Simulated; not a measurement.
**An interface of Ag on Au**

The task, for Au: find the bulk's equilibrium cell, strain Ag to the base's plane, then build the interface, and read its line-up and energy.

The COD cell was measured well above room temperature, so it is larger than a cold one.

Program: an electronic-structure code. Level of theory: DFT r2SCAN, scalar-relativistic, plane waves, PAW. These are calculated values, not measurements.

2 further runs of the same task are left out: 1 that didn't finish, 1 set aside as unsound or not needed.

**The experiment to reproduce.**

“Mechanisms for carbon adsorption on Au(110)-(2*1): A work function analysis”, 2018, arxiv:1805.06931 quotes, for a bulk crystal of Au at 298 K: lattice constant a 4.078 Å.

How close the calculation comes is told below.

**1. The system as given**

The structure is cubic, space group Fm-3m (No. 225). The conventional cell has a = 4.091 Å, b = 4.091 Å, c = 4.091 Å, α = 90.00°, β = 90.00°, γ = 90.00°. Around Au (site symmetry m-3m) lie 12 Au at 2.89 Å.

As a file:

```
CELL_PARAMETERS angstrom
0.00000 2.04550 2.04550
2.04550 0.00000 2.04550
2.04550 2.04550 0.00000
ATOMIC_POSITIONS crystal
Au 0.00000 0.00000 0.00000
```

The structure comes from the Crystallography Open Database.

**2. Quick check of gap, pressure and forces**

Input file input.yaml:

```yaml
crystal:
  lattice:
    - [0.0, 2.0455, 2.0455]
    - [2.0455, 0.0, 2.0455]
    - [2.0455, 2.0455, 0.0]
  atoms:
    - { symbol: Au, position: [0.0, 0.0, 0.0] }
basis:
  ecutwfc: 500
kpoints:
  mp_grid: { grid: [8, 8, 8] }
hamiltonian:
  xc: r2scan
scf:
  occupations: { method: gaussian, width: 0.1 }
output:
  forces: true
  stress: true
  eigenvalues: true
```

Started as:

```bash
$ dft run input.yaml --threads 2 --pin off --max-ram 6144MiB --backend cpu --events-out ev --progress --plain --runs-dir out
```

Output (excerpt; [...] marks lines left out):

```text
[...]
SCF converged after 6 iterations
Free energy (F): -13163.465172 eV
[...]
E sigma→0 (E₀):  -13163.463644 eV
Entropy (-TS):   -0.003056 eV (-3.056 meV/atom)
Fermi energy:    20.288426 eV
[...]
--- Forces (eV/Å), atoms counted from 1 ---
  atom   1  Au    -0.00000000     0.00000000     0.00000000
[...]
--- Stress (GPa, compression-positive) ---
        4.942638      -0.000000      -0.000000
       -0.000000       4.942638       0.000000
       -0.000000       0.000000       4.942638
  P = ⅓ Tr σ = 4.9426 GPa (49.426 kbar)
--- Band table (eV; the first three rows and the last of 29) ---
  k-point 0: bands = ["-87.2461", "-38.0118", "-38.0118", "-38.0118", "10.3353", "15.4377", "15.4377", "15.4377", "16.9611", "16.9611", "35.5240", "39.6057", "39.6057", "39.6057"]
[...]
```

Run time: 0.82 s. Hardware: 2 threads of an Arm CPU, shared host; peak memory 0.31 GiB.

Read-out: pressure 4.9 GPa, largest force 0.00 eV/Å, gap on this mesh none (metal). By this gap the next run takes a mesh of 18×18×18.

**3. Full relaxation**

Edit input.yaml of step 2 so:

```diff
@@ -10,3 +10,3 @@
 kpoints:
-  mp_grid: { grid: [8, 8, 8] }
+  mp_grid: { grid: [18, 18, 18] }
 hamiltonian:
@@ -19 +19,6 @@
   eigenvalues: true
+relax:
+  adjacent_minimum: "off"
+  f_tol: 0.005
+  max_steps: 80
+  cell: { stress_tol: 0.05 }
```

Started as:

```bash
$ dft run input.yaml --threads 2 --pin off --max-ram 6144MiB --backend cpu --events-out ev --progress --plain --runs-dir out
```

Output:

```text
Warning: RAYON_NUM_THREADS=2 ignored (pool sized by the plan → 2); use --threads N
Engine: dft, aarch64-unknown-linux-gnu
Pseudopotentials: kind: paw
Pseudopotential: Au, paw, valence charge 19, recommended cutoff 500 eV (meta_gga), Au.paw
Functional definition: r2SCAN
  parameter k0 = 0.174
  parameter k1 = 0.065
  parameter a1 = 4.9479
  exchange = r2scan_x(k0 = k0, k1 = k1, a1 = a1)
  correlation = r2scan_c
Crystal: 1 atoms, lattice volume = 17.117 Å³
Basis set: ecut = 500 eV, 411 PW (Γ), exchange–correlation on 96×96×96 points (64 copies of the dense FFT grid, shifted against one another)
Bands: 14, of which v1, the nominal top of the filled ones, is band 10 counted from 1 (9 counted from 0)
Symmetry: 48 space group operations
Space group: Fm-3m (ITA 225), of the structure as read, at distance tolerance 2.6e-5 Å
k-points: 195 of 5832
Non-local potential: Au, projectors of the file, l = 0: 3, l = 1: 2, l = 2: 2, l = 3: 1
PAW form: soft (Blöchl's): semilocal exchange-correlation on the pseudo side does not see the compensation charge
PAW frozen core: Au, regenerated for the run's functional (the file was generated under x = pbe(κ = 0.804, μ = 0.2195149727645171), c = pbe(β = 0.06672455060314922))
PAW one-centre angular grid: Au, 590 points (default); XC on 160 Gauss nodes
Initial density: superposition of atomic densities (neutral atoms: chi_scale 0, normalization atom), corrected by the library's trained network
Initial wavefunctions: pseudopotential atomic-orbital guess
Functional: x = r2scan, c = r2scan; τ floored in thin density (d = 2e-4 eV/Å³)
SCF iter   1: F=—  HF=-13163.512176 eV  |F-HF|=—  |Δ(HF+E_count)|=         —  Δρ=1.48e-2  dr2=3.81e-2  dr2_τ=3.21e-3  ethr=1.77e-3  ⟨swp⟩=4.8  Hψ=14097  notcnv=0
preconditioner: auto → none  [metal: Δε(μ)=0.054 eV  Ē_g=16.865 eV  σ=0.100 eV  W_gap=0.29  n_scr=8 (ndim 8)  ℏωp=29.8 eV  f_vac=0.000  D(μ)=0.23/eV (n_scr^D=0)  sad-step TF]
SCF iter   2: F=—  HF=-13163.504014 eV  |F-HF|=—  |Δ(HF+E_count)|=   8.16e-3  Δρ=6.10e-3  dr2=5.99e-3  dr2_τ=1.02e-3  ethr=2.00e-4  ⟨swp⟩=1.1  Hψ=4315  notcnv=0  defer=23
SCF iter   3: F=—  HF=-13163.504351 eV  |F-HF|=—  |Δ(HF+E_count)|=   3.37e-4  Δρ=1.44e-3  dr2=2.55e-4  dr2_τ=1.79e-5  ethr=3.15e-5  ⟨swp⟩=2.1  Hψ=3516  notcnv=0  defer=23
SCF iter   4: F=—  HF=-13163.504486 eV  |F-HF|=—  |Δ(HF+E_count)|=   1.35e-4  Δρ=4.23e-4  dr2=2.90e-5  dr2_τ=1.86e-6  ethr=1.34e-6  ⟨swp⟩=2.0  Hψ=4513  notcnv=0  defer=23
SCF iter   5: F=—  HF=-13163.504482 eV  |F-HF|=—  |Δ(HF+E_count)|=   3.99e-6  Δρ=4.06e-5  dr2=2.31e-7  dr2_τ=6.77e-9  ethr=1.53e-7  ⟨swp⟩=2.1  Hψ=3657  notcnv=0  defer=23
SCF iter   6: F=-13163.504482 eV  HF=-13163.504482 eV  |F-HF|=3.84e-9  |Δ(HF+E_count)|=   3.17e-8  Δρ=7.58e-6  dr2=8.02e-9  dr2_τ=2.55e-10  ethr=5.26e-10  ⟨swp⟩=6.2  Hψ=11770  notcnv=0
SCF 1 converged in 6 iterations: F = -13163.504482 eV  dr2 = 8.02e-9
relax step   1: F+E_penalty+E_count = -13163.50448158 eV  Δ(F+E_penalty+E_count) = +0.000e0 eV  max|allowed force component| = 0.000e0 eV/Å  Δτ_max = 0.0000 Å  P = +4.065 GPa  Ω = 17.117 Å³  (6 SCF iters, dr2 threshold 1.00e-7 eV, accepted)
Crystal: 1 atoms, lattice volume = 18.314 Å³
Basis set: ecut = 500 eV, 459 PW (Γ), exchange–correlation on 96×96×96 points (64 copies of the dense FFT grid, shifted against one another)
Initial density: handed on by an earlier stage of this run
Initial wavefunctions: those handed on with the density
iter 1 solved again at ethr=8.34e-5 eV; its pass at ethr=3.10e-3 eV (dr2=1.58e-2 eV) is discarded
SCF iter   1: F=—  HF=-13163.342239 eV  |F-HF|=—  |Δ(HF+E_count)|=         —  Δρ=8.89e-3  dr2=1.61e-2  dr2_τ=1.39e-1  ethr=8.34e-5  ⟨swp⟩=1.0  Hψ=20104  notcnv=0
preconditioner: auto → none  [metal: Δε(μ)=0.089 eV  Ē_g=16.020 eV  σ=0.100 eV  W_gap=0.47  n_scr=8 (ndim 8)  ℏωp=28.8 eV  f_vac=0.000  D(μ)=0.28/eV (n_scr^D=0)]
SCF iter   2: F=—  HF=-13163.497226 eV  |F-HF|=—  |Δ(HF+E_count)|=   1.55e-1  Δρ=7.75e-3  dr2=1.00e-2  dr2_τ=1.97e-3  ethr=8.34e-5  ⟨swp⟩=2.1  Hψ=5045  notcnv=0
SCF iter   3: F=—  HF=-13163.494146 eV  |F-HF|=—  |Δ(HF+E_count)|=   3.08e-3  Δρ=2.65e-3  dr2=9.66e-4  dr2_τ=1.01e-4  ethr=5.29e-5  ⟨swp⟩=1.6  Hψ=4000  notcnv=0
SCF iter   4: F=—  HF=-13163.494006 eV  |F-HF|=—  |Δ(HF+E_count)|=   1.40e-4  Δρ=1.37e-3  dr2=3.68e-4  dr2_τ=2.65e-5  ethr=5.09e-6  ⟨swp⟩=2.0  Hψ=4591  notcnv=0
SCF iter   5: F=—  HF=-13163.493919 eV  |F-HF|=—  |Δ(HF+E_count)|=   8.70e-5  Δρ=6.95e-4  dr2=9.38e-5  dr2_τ=2.95e-6  ethr=1.94e-6  ⟨swp⟩=1.0  Hψ=2812  notcnv=0
SCF iter   6: F=—  HF=-13163.493902 eV  |F-HF|=—  |Δ(HF+E_count)|=   1.79e-5  Δρ=3.12e-4  dr2=1.88e-5  dr2_τ=7.61e-7  ethr=4.94e-7  ⟨swp⟩=2.0  Hψ=3669  notcnv=0
SCF iter   7: F=—  HF=-13163.493897 eV  |F-HF|=—  |Δ(HF+E_count)|=   4.33e-6  Δρ=1.30e-4  dr2=3.19e-6  dr2_τ=1.71e-7  ethr=9.87e-8  ⟨swp⟩=2.0  Hψ=3750  notcnv=0
SCF iter   8: F=—  HF=-13163.493896 eV  |F-HF|=—  |Δ(HF+E_count)|=   8.70e-7  Δρ=3.06e-5  dr2=1.74e-7  dr2_τ=1.02e-8  ethr=1.68e-8  ⟨swp⟩=2.7  Hψ=3933  notcnv=0
SCF iter   9: F=-13163.493896 eV  HF=-13163.493896 eV  |F-HF|=2.38e-10  |Δ(HF+E_count)|=   4.97e-8  Δρ=1.40e-6  dr2=3.21e-10  dr2_τ=1.42e-11  ethr=5.26e-10  ⟨swp⟩=4.1  Hψ=8243  notcnv=0
SCF 2 converged in 9 iterations: F = -13163.493896 eV  dr2 = 3.21e-10
relax step   2: F+E_penalty+E_count = -13163.49389631 eV  Δ(F+E_penalty+E_count) = +1.059e-2 eV  max|allowed force component| = 0.000e0 eV/Å  Δτ_max = 0.0000 Å  P = -5.944 GPa  Ω = 18.314 Å³  energy of the carried Pulay correction = -5.846e-4 eV  (9 SCF iters, dr2 threshold 1.00e-7 eV, rejected (line search))
Crystal: 1 atoms, lattice volume = 17.584 Å³
iter 1 solved again at ethr=2.67e-5 eV; its pass at ethr=3.10e-3 eV (dr2=5.07e-3 eV) is discarded
SCF iter   1: F=—  HF=-13163.451779 eV  |F-HF|=—  |Δ(HF+E_count)|=         —  Δρ=4.74e-3  dr2=4.39e-3  dr2_τ=4.82e-2  ethr=2.67e-5  ⟨swp⟩=1.0  Hψ=18776  notcnv=0
preconditioner: auto → none  [metal: Δε(μ)=0.049 eV  Ē_g=16.509 eV  σ=0.100 eV  W_gap=0.27  n_scr=8 (ndim 8)  ℏωp=29.4 eV  f_vac=0.000  D(μ)=0.24/eV (n_scr^D=0)]
SCF iter   2: F=—  HF=-13163.510056 eV  |F-HF|=—  |Δ(HF+E_count)|=   5.83e-2  Δρ=3.56e-3  dr2=2.03e-3  dr2_τ=4.20e-4  ethr=2.31e-5  ⟨swp⟩=2.0  Hψ=4791  notcnv=0
SCF iter   3: F=—  HF=-13163.509412 eV  |F-HF|=—  |Δ(HF+E_count)|=   6.43e-4  Δρ=1.12e-3  dr2=1.61e-4  dr2_τ=1.69e-5  ethr=1.07e-5  ⟨swp⟩=2.1  Hψ=3978  notcnv=0
SCF iter   4: F=—  HF=-13163.509377 eV  |F-HF|=—  |Δ(HF+E_count)|=   3.52e-5  Δρ=4.22e-4  dr2=3.45e-5  dr2_τ=2.22e-6  ethr=8.50e-7  ⟨swp⟩=2.0  Hψ=4594  notcnv=0
SCF iter   5: F=—  HF=-13163.509369 eV  |F-HF|=—  |Δ(HF+E_count)|=   7.80e-6  Δρ=1.91e-4  dr2=7.05e-6  dr2_τ=2.06e-7  ethr=1.81e-7  ⟨swp⟩=2.0  Hψ=3675  notcnv=0
SCF iter   6: F=—  HF=-13163.509368 eV  |F-HF|=—  |Δ(HF+E_count)|=   1.65e-6  Δρ=8.58e-5  dr2=1.41e-6  dr2_τ=5.54e-8  ethr=3.71e-8  ⟨swp⟩=2.0  Hψ=3684  notcnv=0
SCF iter   7: F=—  HF=-13163.509369 eV  |F-HF|=—  |Δ(HF+E_count)|=   1.47e-6  Δρ=2.97e-5  dr2=1.67e-7  dr2_τ=7.54e-9  ethr=7.41e-9  ⟨swp⟩=2.2  Hψ=3804  notcnv=0
SCF iter   8: F=—  HF=-13163.509369 eV  |F-HF|=—  |Δ(HF+E_count)|=   4.11e-8  Δρ=5.22e-6  dr2=5.12e-9  dr2_τ=2.46e-10  ethr=8.81e-10  ⟨swp⟩=2.3  Hψ=3618  notcnv=0
SCF iter   9: F=—  HF=-13163.509369 eV  |F-HF|=—  |Δ(HF+E_count)|=   1.16e-9  Δρ=2.80e-7  dr2=1.21e-11  dr2_τ=5.65e-13  ethr=2.69e-11  ⟨swp⟩=2.1  Hψ=3799  notcnv=0
SCF iter  10: F=-13163.509369 eV  HF=-13163.509369 eV  |F-HF|=0.00e0  |Δ(HF+E_count)|=  3.64e-12  Δρ=4.39e-8  dr2=1.60e-13  dr2_τ=7.07e-14  ethr=1.00e-12  ⟨swp⟩=5.0  Hψ=10088  notcnv=0
SCF 3 converged in 10 iterations: F = -13163.509369 eV  dr2 = 1.60e-13
relax step   3: F+E_penalty+E_count = -13163.50936900 eV  Δ(F+E_penalty+E_count) = -4.887e-3 eV  max|allowed force component| = 0.000e0 eV/Å  Δτ_max = 0.0000 Å  P = -0.415 GPa  Ω = 17.584 Å³  energy of the carried Pulay correction = -2.328e-4 eV  (10 SCF iters, accepted)
Crystal: 1 atoms, lattice volume = 17.536 Å³
iter 1 solved again at ethr=9.14e-8 eV; its pass at ethr=3.10e-3 eV (dr2=1.74e-5 eV) is discarded
SCF iter   1: F=—  HF=-13163.509194 eV  |F-HF|=—  |Δ(HF+E_count)|=         —  Δρ=3.35e-4  dr2=2.16e-5  dr2_τ=2.16e-4  ethr=9.14e-8  ⟨swp⟩=2.2  Hψ=17537  notcnv=0
preconditioner: auto → none  [metal: Δε(μ)=0.060 eV  Ē_g=16.507 eV  σ=0.100 eV  W_gap=0.32  n_scr=8 (ndim 8)  ℏωp=29.4 eV  f_vac=0.000  D(μ)=0.23/eV (n_scr^D=0)]
SCF iter   2: F=—  HF=-13163.509457 eV  |F-HF|=—  |Δ(HF+E_count)|=   2.63e-4  Δρ=2.71e-4  dr2=1.17e-5  dr2_τ=2.34e-6  ethr=9.14e-8  ⟨swp⟩=2.2  Hψ=4173  notcnv=0
SCF iter   3: F=—  HF=-13163.509454 eV  |F-HF|=—  |Δ(HF+E_count)|=   3.69e-6  Δρ=9.00e-5  dr2=1.08e-6  dr2_τ=1.10e-7  ethr=6.18e-8  ⟨swp⟩=2.4  Hψ=3865  notcnv=0
SCF iter   4: F=—  HF=-13163.509453 eV  |F-HF|=—  |Δ(HF+E_count)|=   2.35e-7  Δρ=3.39e-5  dr2=2.20e-7  dr2_τ=1.43e-8  ethr=5.71e-9  ⟨swp⟩=2.0  Hψ=4594  notcnv=0
SCF iter   5: F=-13163.509453 eV  HF=-13163.509453 eV  |F-HF|=3.26e-8  |Δ(HF+E_count)|=   4.48e-8  Δρ=1.61e-5  dr2=4.91e-8  dr2_τ=1.54e-9  ethr=5.26e-10  ⟨swp⟩=3.8  Hψ=7841  notcnv=0
SCF 4 converged in 5 iterations: F = -13163.509453 eV  dr2 = 4.91e-8
relax step   4: F+E_penalty+E_count = -13163.50945319 eV  Δ(F+E_penalty+E_count) = -8.419e-5 eV  max|allowed force component| = 0.000e0 eV/Å  Δτ_max = 0.0000 Å  P = +0.003 GPa  Ω = 17.536 Å³  energy of the carried Pulay correction = -2.095e-4 eV  (5 SCF iters, dr2 threshold 1.00e-7 eV, accepted)
Initial wavefunctions: pseudopotential atomic-orbital guess (no wavefunctions were taken with the density)
iter 1 solved again at ethr=2.09e-8 eV; its pass at ethr=3.10e-3 eV (dr2=3.96e-6 eV) is discarded
SCF iter   1: F=—  HF=-13163.508250 eV  |F-HF|=—  |Δ(HF+E_count)|=         —  Δρ=1.08e-3  dr2=3.81e-6  dr2_τ=9.25e-7  ethr=2.09e-8  ⟨swp⟩=3.0  Hψ=21780  notcnv=0
preconditioner: auto → none  [metal: Δε(μ)=0.061 eV  Ē_g=16.507 eV  σ=0.100 eV  W_gap=0.33  n_scr=8 (ndim 8)  ℏωp=29.4 eV  f_vac=0.000  D(μ)=0.23/eV (n_scr^D=0)]
SCF iter   2: F=—  HF=-13163.509248 eV  |F-HF|=—  |Δ(HF+E_count)|=   9.98e-4  Δρ=5.37e-4  dr2=9.33e-7  dr2_τ=1.88e-5  ethr=2.01e-8  ⟨swp⟩=2.0  Hψ=3705  notcnv=0
SCF iter   3: F=—  HF=-13163.509679 eV  |F-HF|=—  |Δ(HF+E_count)|=   4.31e-4  Δρ=4.26e-5  dr2=7.04e-8  dr2_τ=8.73e-8  ethr=4.91e-9  ⟨swp⟩=2.0  Hψ=3816  notcnv=0
SCF iter   4: F=—  HF=-13163.509681 eV  |F-HF|=—  |Δ(HF+E_count)|=   1.82e-6  Δρ=1.41e-5  dr2=1.56e-8  dr2_τ=6.28e-9  ethr=3.70e-10  ⟨swp⟩=2.0  Hψ=3816  notcnv=0
SCF iter   5: F=—  HF=-13163.509681 eV  |F-HF|=—  |Δ(HF+E_count)|=   1.84e-7  Δρ=4.41e-6  dr2=1.09e-9  dr2_τ=5.12e-10  ethr=8.23e-11  ⟨swp⟩=2.0  Hψ=3816  notcnv=0
SCF iter   6: F=—  HF=-13163.509681 eV  |F-HF|=—  |Δ(HF+E_count)|=   1.91e-8  Δρ=1.04e-6  dr2=6.26e-11  dr2_τ=1.74e-11  ethr=5.74e-12  ⟨swp⟩=2.0  Hψ=3816  notcnv=0
SCF iter   7: F=-13163.509681 eV  HF=-13163.509681 eV  |F-HF|=1.82e-12  |Δ(HF+E_count)|=  7.68e-10  Δρ=1.09e-7  dr2=8.76e-13  dr2_τ=1.46e-13  ethr=1.00e-12  ⟨swp⟩=5.8  Hψ=10652  notcnv=0
SCF 5 converged in 7 iterations: F = -13163.509681 eV  dr2 = 8.76e-13
relax step   5: F+E_penalty+E_count = -13163.50968118 eV  Δ(F+E_penalty+E_count) = -2.280e-4 eV  max|allowed force component| = 0.000e0 eV/Å  Δτ_max = 0.0000 Å  P = +0.016 GPa  Ω = 17.536 Å³  stress off target by 1.59e-2 GPa  SCF on the basis re-selected at this cell (its energy is not comparable with the rows above)  (7 SCF iters)
basis re-selected at this cell: Δ(F+E_penalty+E_count) = -2.280e-4 eV, ΔP = +0.013 GPa vs the last step (what re-selecting the basis moved, of the pressure what is left beyond the Pulay correction that the steps carried, after the strain that the cell walked since its last selection, with what the two solves' SCF thresholds leave and, on support functions, any second-order correction that the steps lacked; it is no measure of the basis error at this ecutwfc). This SCF's stress stands 1.59e-2 GPa from its target on what of the cell is left free (relax.cell.stress_tol is 5.00e-2 GPa) and its largest allowed force component is 0.00e0 eV/Å (relax.f_tol is 5.00e-3 eV/Å): within both
SCF converged after 7 iterations
Free energy (F): -13163.509681 eV
Harris-Foulkes:  -13163.509681 eV  (|F-HF|=1.82e-12)
Internal energy: -13163.508530 eV  (E = F + TS)
E sigma→0 (E₀):  -13163.509106 eV
Entropy (-TS):   -0.001151 eV (-1.151 meV/atom)
Fermi energy:    19.675081 eV
--- Per-component energies (eV) ---
  E_band       = -238.610371
  E_kinetic    = 605.258951
  E_local      = -1752.835913  (includes V_loc(G=0)·N_el)
  E_nonlocal   = 75.993245
  E_hartree    = 746.995134
  E_xc         = -217.949423
  E_vxc        = -306.528461  (∫ρ·V_xc dr)
  E_paw        = -9731.299121  (= ΣΔE_a)
  E_vpaw       = -375.405368  (= ΣTr[D̂ρ^β])
  E_aug_tail   = 0.000761  (compensation charges beyond the density's cutoff)
  E_vtau       = 20.916162  (kinetic-family band-sum trace: ∫τ·v_τ [+ j·A + Jᵃ·Aᵃ] dr)
  E_ewald      = -2889.495840
  E_core_change = -0.176324  (= ΣΔE_core)
  E_smearing   = -0.001151  (= −TS)
  E_closure    = -0.000000  (closes the sum)
  Σ components = -13163.509681   (vs F -13163.509681, Δ=0.00e0)
--- Forces (eV/Å), atoms counted from 1 ---
  atom   1  Au    -0.00000000     0.00000000    -0.00000000
  max |Σ_I F_I| component: 4.31e-32 eV/Å
--- Stress (GPa, compression-positive) ---
        0.015919      -0.000000      -0.000000
       -0.000000       0.015919      -0.000000
       -0.000000      -0.000000       0.015919
  P = ⅓ Tr σ = 0.0159 GPa (0.159 kbar)
--- Band table (eV; the first three rows and the last of 195) ---
  k-point 0: bands = ["-87.8283", "-38.6007", "-38.6007", "-38.6007", "9.9353", "14.9049", "14.9049", "14.9049", "16.3622", "16.3622", "34.8892", "38.8333", "38.8333", "38.8333"]
  k-point 1: bands = ["-87.8280", "-38.6071", "-38.6017", "-38.6017", "10.0448", "14.8713", "14.9419", "14.9419", "16.3460", "16.3460", "35.0108", "38.1240", "38.9558", "38.9558"]
  k-point 2: bands = ["-87.8270", "-38.6254", "-38.6045", "-38.6045", "10.3641", "14.7874", "15.0383", "15.0383", "16.3138", "16.3138", "35.2638", "36.6429", "39.3000", "39.3000"]
  k-point 194: bands = ["-87.8134", "-38.7514", "-38.7308", "-38.6827", "13.6675", "14.1572", "14.8478", "16.2993", "17.8800", "24.5346", "25.5251", "26.9273", "29.4486", "42.2612"]
--- Relaxed structure (4 steps of the walk, 3 accepted, 1 SCFs on fresh bases) ---
  F+E_penalty+E_count = -13163.50968118 eV   max|allowed force component| = 0.000e0 eV/Å   (the final SCF, on the basis selected at the relaxed cell)
  cell:  # Å, volume = 17.5364 Å³
    - [-5.732293359656374e-35, 2.062069089375653, 2.062069089375653]
    - [2.062069089375653, 1.78338019377834e-34, 2.062069089375653]
    - [2.062069089375653, 2.062069089375653, 1.9107645123358462e-35]
  atoms:
    - { symbol: Au, position: [0.0, 0.0, 0.0] }
```

It took 17 s on 2 threads of an Arm CPU, shared host; peak memory 0.4 GiB.

Relaxation path:

| step | E - E(step 1) (eV/cell) | largest force component (eV/Å) | pressure (GPa) | volume (Å³) |
| --- | --- | --- | --- | --- |
| 1 | 0.0000 | 0.0000 | 4.07 | 17.12 |
| 2 | 0.0106 | 0.0000 | -5.94 | 18.31 |
| 3 | -0.0049 | 0.0000 | -0.41 | 17.58 |
| 4 | -0.0050 | 0.0000 | 0.00 | 17.54 |
| 5 | -0.0052 | 0.0000 | 0.02 | 17.54 |

Step 1 is the start. Step 5 repeats the geometry before it on a plane-wave basis chosen anew for that cell, so its energy need not be comparable with the rows above. Step 2 was tried and not accepted.

Lengths and angles in the start's conventional setting:

|  | before | after | change |
| --- | --- | --- | --- |
| a (Å) | 4.091 | 4.124 | +0.8 % |
| b (Å) | 4.091 | 4.124 | +0.8 % |
| c (Å) | 4.091 | 4.124 | +0.8 % |
| volume (Å³/atom) | 17.12 | 17.54 | +2.4 % |
| shortest distance (Å) | 2.893 | 2.916 | +0.8 % |
| space group (0.01 Å) | Fm-3m | Fm-3m | same |

Forces and stress were held to the start's 48 operations: a distortion of lower symmetry was not tested.

**4. The film's bulk: Ag**

Relaxed beforehand at this level: -7603.9477 eV/atom, gap on the mesh none (metal).

```xyz
1
Lattice="0.0000 -2.0521 -2.0521 2.0521 0.0000 -2.0521 2.0521 -2.0521 0.0000" Properties=species:S:1:pos:R:3 pbc="T T T"
Ag    0.0000    0.0000    0.0000
```

**5. The bulk in the cell of the plane**

Input file input.yaml:

```yaml
crystal:
  lattice:
    - [2.9162060727, 0.0, 0.0]
    - [-1.4581030364, 2.5255085417, 0.0]
    - [1.4581030364, 0.8418361806, 2.3810722877]
  atoms:
    - { symbol: Au, position: [0.0, 0.0, 0.0] }
basis:
  ecutwfc: 500
kpoints:
  mp_grid: { grid: [12, 12, 14] }
hamiltonian:
  xc: r2scan
scf:
  occupations: { method: gaussian, width: 0.1 }
output:
  forces: true
  stress: true
  eigenvalues: true
```

Started as:

```bash
$ dft run input.yaml --threads 2 --pin off --max-ram 6144MiB --backend cpu --events-out ev --progress --plain --runs-dir out
```

Output (excerpt; [...] marks lines left out):

```text
Warning: crystal.symmetry: narrowed to the stabiliser of the k-point mesh — unitary ops 48 → 4; excluded 44 operations that carry a point of the 12×12×14 mesh (shift [0, 0, 0]) off the mesh (the run samples exactly the mesh kpoints.mp_grid names, as under crystal.symmetry.detect: false, [...]
Warning: RAYON_NUM_THREADS=2 ignored (pool sized by the plan → 2); use --threads N
[...]
[... 3 set-up lines as earlier in the session ...]
[...]
Crystal: 1 atoms, lattice volume = 17.536 Å³
Basis set: ecut = 500 eV, 459 PW (Γ), exchange–correlation on 96×96×96 points (64 copies of the dense FFT grid, shifted against one another)
Bands: 14, of which v1, the nominal top of the filled ones, is band 10 counted from 1 (9 counted from 0)
Symmetry: 4 space group operations
k-points: 554 of 2016
[...]
SCF iter   1: F=—  HF=-13163.512589 eV  |F-HF|=—  |Δ(HF+E_count)|=         —  Δρ=1.48e-2  dr2=3.93e-2  dr2_τ=2.98e-3  ethr=1.77e-3  ⟨swp⟩=4.8  Hψ=40112  notcnv=0
[...]
SCF iter   6: F=-13163.504565 eV  HF=-13163.504565 eV  |F-HF|=1.56e-9  |Δ(HF+E_count)|=   1.63e-7  Δρ=6.62e-6  dr2=4.81e-9  dr2_τ=3.95e-10  ethr=5.26e-10  ⟨swp⟩=7.0  Hψ=34735  notcnv=0
[...]
SCF converged after 6 iterations
Free energy (F): -13163.504565 eV
[...]
E sigma→0 (E₀):  -13163.503758 eV
Entropy (-TS):   -0.001613 eV (-1.613 meV/atom)
Fermi energy:    19.702014 eV
[...]
--- Forces (eV/Å), atoms counted from 1 ---
  atom   1  Au     0.00000000     0.00000000    -0.00000000
[...]
--- Stress (GPa, compression-positive) ---
        0.708115       0.145918       0.483836
        0.145918       0.539623       0.279343
        0.483836       0.279343      -1.275048
  P = ⅓ Tr σ = -0.0091 GPa (-0.091 kbar)
--- Band table (eV; the first three rows and the last of 554) ---
  k-point 0: bands = ["-87.8309", "-38.6104", "-38.6009", "-38.5981", "9.9345", "14.8998", "14.9035", "14.9066", "16.3601", "16.3614", "34.8896", "38.8296", "38.8326", "38.8373"]
[...]
```

Wall time 7.6 s (2 threads of an Arm CPU, shared host); peak memory 0.47 GiB.

The bulk reference has the slab's in-plane cell, mesh and smearing. Its energy with the smearing taken to zero: -13163.5038 eV/atom.

(Part 1 of 2 ends here.)

Hardware used for the timed runs behind this: 2 threads of Arm Neoverse V1 (where recorded). Some machines were shared with other jobs. The program was a development build.
